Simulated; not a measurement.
# CH4Ge+ (quartet): one geometry, many settings, part 2 of 2

Gaussian basis; the settings change from run to run.

**7. BCCD on UHF/def2-SVP**

in.yaml

```yaml
crystal:
  periodic: [false, false, false]
  atoms:
    - {symbol: Ge, position_ang: [0.000000, 0.010692, 0.271396]}
    - {symbol: C, position_ang: [0.000000, -0.110084, -1.624423]}
    - {symbol: H, position_ang: [0.000001, 1.490409, 0.700986]}
    - {symbol: H, position_ang: [1.251558, -0.684470, 0.832348]}
    - {symbol: H, position_ang: [-1.251558, -0.684469, 0.832348]}
    - {symbol: H, position_ang: [0.000000, 0.419749, -2.567788]}
basis:
  gaussian: {orbitals: def2-SVP}
total_charge: 1
magnetization: {spin_polarized: true, initial_magnetization: 3}
correlation: {method: bccd, electrons: outside_noble_gas}
```

Started as:

```console
$ dft run in.yaml --threads 1 --pin off --events-out ev --progress --plain --max-ram 2393MiB
```

Standard output (excerpt; [...] marks lines left out):

```text
Functional definition: HF
  name "HF"
  cite "Fock, Z. Phys. 61, 126 (1930) doi:10.1007/BF01340294"
  parent pbe
[...]
665 factors; integrals over basis functions are off by at most 1.3e-3 eV
[...]
mean field -57545.03161795 eV, -2114.7409065365 hartree, gradient 1.9e-6 eV, S^2 3.791970; 16 other end points of the search recorded, 0 dependent functions left out
determinant -57545.03161795 eV, -2114.7409065365 hartree, with singles and doubles -57550.45789984 eV, -2114.9403187176 hartree
determinant -57544.97410766 eV, -2114.7387930723 hartree, with singles and doubles -57550.41315583 eV, -2114.9386744056 hartree
determinant -57544.95288590 eV, -2114.7380131869 hartree, with singles and doubles -57550.46629264 eV, -2114.9406271475 hartree
determinant -57544.92588377 eV, -2114.7370208767 hartree, with singles and doubles -57550.45385422 eV, -2114.9401700441 hartree
[...]
determinant -57544.79666250 eV, -2114.7322720827 hartree, with singles and doubles -57550.41075886 eV, -2114.9385863185 hartree
determinant -57544.79199916 eV, -2114.7321007083 hartree, with singles and doubles -57550.43016597 eV, -2114.9392995166 hartree
determinant -57544.63277506 eV, -2114.7262493305 hartree, with singles and doubles -57550.15465013 eV, -2114.9291744963 hartree
determinant -57544.61805717 eV, -2114.7257084581 hartree, with singles and doubles -57550.46641079 eV, -2114.9406314892 hartree
15 core orbitals not correlated: weight in the atoms' cores, before any rotation towards them, 0.999 or more for the frozen orbitals, at most 0.001 for the correlated occupied ones
reference -57544.95288590 eV, -2114.7380131869 hartree; 7, 4 occupied and 44, 47 virtual orbitals, 665 factors
second order -4.40723590 eV of doubles, -0.00000000 eV of singles
cycle   1  -5.54044813 eV  change   -1.2e-2 eV  update   2.3e-2
[...]
cycle  29  -5.51987216 eV  change    1.1e-5 eV  update   6.4e-6
Total energy: -57550.47275807 eV, -2114.9408647474 hartree
```

Run time: 37 s. Hardware: 1 thread of Intel Xeon Platinum 8259CL at 2.50GHz, shared host; peak memory 0.25 GiB.

From the report: ⟨S²⟩ of the determinant 3.831 (pure quartet: 3.75); correlation -5.5199 eV; largest double amplitude 0.05.

**8. CCSD(T) on UHF/cc-pVDZ**

in.yaml: that of step 7 with these lines changed.

```diff
@@ -10,5 +10,6 @@
 basis:
-  gaussian: {orbitals: def2-SVP}
+  gaussian: {orbitals: cc-pVDZ}
 total_charge: 1
 magnetization: {spin_polarized: true, initial_magnetization: 3}
-correlation: {method: bccd, electrons: outside_noble_gas}
+correlation: {method: ccsd_t, electrons: outside_noble_gas, diis_vectors: 12}
+accuracy: high
```

Same command.

Standard output (excerpt; [...] marks lines left out):

```text
Functional definition: HF
  name "HF"
  cite "Fock, Z. Phys. 61, 126 (1930) doi:10.1007/BF01340294"
  parent pbe
[...]
1375 factors; integrals over basis functions are off by at most 4.5e-9 eV
[...]
mean field -57552.20788010 eV, -2115.0046293061 hartree, gradient 1.9e-8 eV, S^2 3.791927; 16 other end points of the search recorded, 0 dependent functions left out
determinant -57552.20788010 eV, -2115.0046293061 hartree, with singles and doubles -57557.69227468 eV, -2115.2061770894 hartree
determinant -57552.14734753 eV, -2115.0024047753 hartree, with singles and doubles -57557.64679457 eV, -2115.2045057261 hartree
determinant -57552.12857020 eV, -2115.0017147208 hartree, with singles and doubles -57557.68478579 eV, -2115.2059018776 hartree
determinant -57552.09868185 eV, -2115.0006163442 hartree, with singles and doubles -57557.66769057 eV, -2115.2052736400 hartree
[...]
determinant -57552.00412005 eV, -2114.9971412623 hartree, with singles and doubles -57557.66967789 eV, -2115.2053466728 hartree
determinant -57551.83341000 eV, -2114.9908677836 hartree, with singles and doubles -57557.39765658 eV, -2115.1953500738 hartree
determinant -57551.81258710 eV, -2114.9901025562 hartree, with singles and doubles -57557.70230898 eV, -2115.2065458432 hartree
15 core orbitals not correlated: weight in the atoms' cores, before any rotation towards them, 0.999 or more for the frozen orbitals, at most 0.001 for the correlated occupied ones
reference -57552.12857019 eV, -2115.0017147208 hartree; 7, 4 occupied and 39, 42 virtual orbitals, 1375 factors
second order -4.42007217 eV of doubles, -0.00000000 eV of singles
cycle   1  -5.58364529 eV  change    8.9e-6 eV  update   3.1e-5
[...]
cycle  28  -5.58364973 eV  change   2.6e-10 eV  update  4.7e-10
perturbative correction -0.14938008 eV, -0.0054896167 hartree
Total energy: -57557.86160000 eV, -2115.2123996801 hartree
```

It took 49 s on 1 thread of Intel Xeon Platinum 8259CL at 2.50GHz, shared host; peak memory 0.29 GiB.

From the report: ⟨S²⟩ of the determinant 3.830 (pure quartet: 3.75); correlation -5.7330 eV; T1 0.061; largest double amplitude 0.05.

**9. CCSDT on ROHF/STO-3G**

in.yaml: that of step 8 with these lines changed.

```diff
@@ -10,6 +10,7 @@
 basis:
-  gaussian: {orbitals: cc-pVDZ}
+  gaussian: {orbitals: STO-3G}
 total_charge: 1
-magnetization: {spin_polarized: true, initial_magnetization: 3}
-correlation: {method: ccsd_t, electrons: outside_noble_gas, diis_vectors: 12}
-accuracy: high
+magnetization: {spin_polarized: false, initial_magnetization: 3}
+correlation: {method: ccsdt, electrons: outside_noble_gas}
+scf: {omitted_lower_state_checks: [cluster_reference]}
+output: {forces: true}
```

Launched as before.

Standard output (excerpt; [...] marks lines left out):

```text
Functional definition: HF
  name "HF"
  cite "Fock, Z. Phys. 61, 126 (1930) doi:10.1007/BF01340294"
  parent pbe
[...]
389 factors; integrals over basis functions are off by at most 4.1e-8 eV
[...]
mean field -56899.36064457 eV, -2091.0129359160 hartree, gradient 2.8e-6 eV, S^2 3.750000; 7 other end points of the search recorded, 0 dependent functions left out
15 core orbitals not correlated, not the lowest: weight in the atoms' cores, before any rotation towards them, 0.897 or more for the frozen orbitals, at most 0.128 for the correlated occupied ones
reference -56899.36064457 eV, -2091.0129359160 hartree; 7, 4 occupied and 5, 8 virtual orbitals, 389 factors
second order -1.43747503 eV of doubles, -0.07178660 eV of singles
cycle   1  -2.01897005 eV  change   -5.1e-1 eV  update   6.9e-2
[...]
cycle  19  -2.43695212 eV  change    9.0e-7 eV  update   4.4e-7
[...]
Total energy: -56901.79759669 eV, -2091.1024922548 hartree
Atom 0 at     0.000000     0.010692     0.271396 Å, force     0.000001     2.010615     4.356391 eV/Å
Atom 1 at     0.000000    -0.110084    -1.624423 Å, force    -0.000001    -3.146280    -0.362914 eV/Å
Atom 2 at     0.000001     1.490409     0.700986 Å, force    -0.000000    -0.927611    -0.434196 eV/Å
Atom 3 at     1.251558    -0.684470     0.832348 Å, force     0.047577     0.105059    -1.121744 eV/Å
Atom 4 at    -1.251558    -0.684469     0.832348 Å, force    -0.047577     0.105059    -1.121744 eV/Å
Atom 5 at     0.000000     0.419749    -2.567788 Å, force     0.000001     1.853158    -1.315794 eV/Å
Dipole moment:    -0.000000    -0.009856    -0.325939 e Å
Checks for a lower state left out: cluster_reference
```

Wall time 3 s (1 thread of Intel Xeon Platinum 8259CL at 2.50GHz, shared host).

From the report: correlation -2.4370 eV; T1 0.050; largest double amplitude 0.06.

**10. MRCISD+Q(7,5)/6-31G**

in.yaml: that of step 9 with these lines changed.

```diff
@@ -10,7 +10,5 @@
 basis:
-  gaussian: {orbitals: STO-3G}
+  gaussian: {orbitals: 6-31G}
 total_charge: 1
 magnetization: {spin_polarized: false, initial_magnetization: 3}
-correlation: {method: ccsdt, electrons: outside_noble_gas}
-scf: {omitted_lower_state_checks: [cluster_reference]}
-output: {forces: true}
+correlation: {method: fic_mrcisd_q, electrons: outside_noble_gas, active_space: {window: {electrons: 7, orbitals: 5}}}
```

Launched as before.

Standard output (excerpt; [...] marks lines left out):

```text
Functional definition: HF
  name "HF"
  cite "Fock, Z. Phys. 61, 126 (1930) doi:10.1007/BF01340294"
  parent pbe
[...]
505 factors; integrals over basis functions are off by at most 4.0e-4 eV
[...]
mean field -57542.65907659 eV, -2114.6537172493 hartree, gradient 2.0e-6 eV, S^2 3.750000; 7 other end points of the search recorded, 0 dependent functions left out
reference -57542.64389733 eV, -2114.6531594221 hartree; 22, 19 occupied and 24, 27 virtual orbitals, 505 factors
state -57542.66151955 eV, -2114.6538070265 hartree
contracted CI cycle   1: correlation 0.00000000 eV, 0.0000000000 hartree, residual 1.34e1 eV
contracted CI cycle   2: correlation -3.24626302 eV, -0.1192979656 hartree, residual 2.46e0 eV
contracted CI cycle   3: correlation -3.38113356 eV, -0.1242543665 hartree, residual 7.75e-1 eV
[...]
contracted CI cycle   4: correlation -3.36671166 eV, -0.1237243715 hartree, residual 2.69e-1 eV
contracted CI cycle   5: correlation -3.36847008 eV, -0.1237889922 hartree, residual 9.52e-2 eV
contracted CI cycle   6: correlation -3.36871939 eV, -0.1237981542 hartree, residual 3.65e-2 eV
contracted CI cycle   7: correlation -3.36875448 eV, -0.1237994435 hartree, residual 1.76e-2 eV
contracted CI cycle   8: correlation -3.36876194 eV, -0.1237997178 hartree, residual 8.03e-3 eV
contracted CI cycle   9: correlation -3.36876354 eV, -0.1237997768 hartree, residual 3.04e-3 eV
contracted CI cycle  10: correlation -3.36876375 eV, -0.1237997844 hartree, residual 1.06e-3 eV
state -57542.60541710 eV, -2114.6517452997 hartree; corrected -57546.25516442 eV, -2114.7858710396 hartree
state -57542.66151955 eV, -2114.6538070265 hartree; corrected -57546.34171916 eV, -2114.7890518676 hartree
the orbitals are reached from a further start. From the first start the search ends at -57542.64780297 eV, -2114.6533029516 hartree
Total energy: -57546.34171916 eV, -2114.7890518676 hartree
```

It took 9.5 s on 1 thread of Intel Xeon Platinum 8259CL at 2.50GHz, shared host.

From the report: 10 determinants; active occupations 2.00, 2.00, 1.00, 1.00, 1.00.

**11. The runs in one table**

Where basis and cores are those of an earlier UCCSDT(Q)/cc-pVDZ run (-57557.9272 eV), and the state is the same kind, the miss against it is given.

| level | correlated | functions | energy (eV) | from UCCSDT(Q) (meV) | time |
| --- | --- | --- | --- | --- | --- |
| HF/6-31G (relativity set) |  | 46 | -58015.7676 |  | 1.4 s |
| CCSD(T)/6-31G (on PBE orbitals) | outside noble gas | 46 | -57546.2566 |  | 11 s |
| CCSDT(Q)/B on ROHF/STO-3G (beside a point charge) | outside noble gas | 27 | -56900.6324 |  | 3.3 s |
| CCSD/cc-pVDZ (on PBE0 orbitals) | valence | 61 | -57558.2220 |  | 12 s |
| MP2 on UHF/6-31G* | outside noble gas | 58 | -57548.8813 |  | 7 s |
| BCCD on UHF/def2-SVP | outside noble gas | 66 | -57550.4728 |  | 37 s |
| CCSD(T) on UHF/cc-pVDZ | outside noble gas | 61 | -57557.8616 | 65.6 | 49 s |
| CCSDT on ROHF/STO-3G | outside noble gas | 27 | -56901.7976 |  | 3 s |
| MRCISD+Q(7,5)/6-31G | outside noble gas | 46 | -57546.3417 |  | 9.5 s |

**12. Summary of results**

This closing draws on all 2 parts.

```
quantity                             value
    runs                                 9
quickest  HF/6-31G (relativity set), 1.4 s
 slowest      CCSD(T) on UHF/cc-pVDZ, 49 s
```

**Reading.** Total energies in different bases, with other cores or another treatment of relativity can't be set against each other. CCSD(T) on UHF/cc-pVDZ took 34 times as long as HF/6-31G (relativity set); the jobs differ in more than the method.
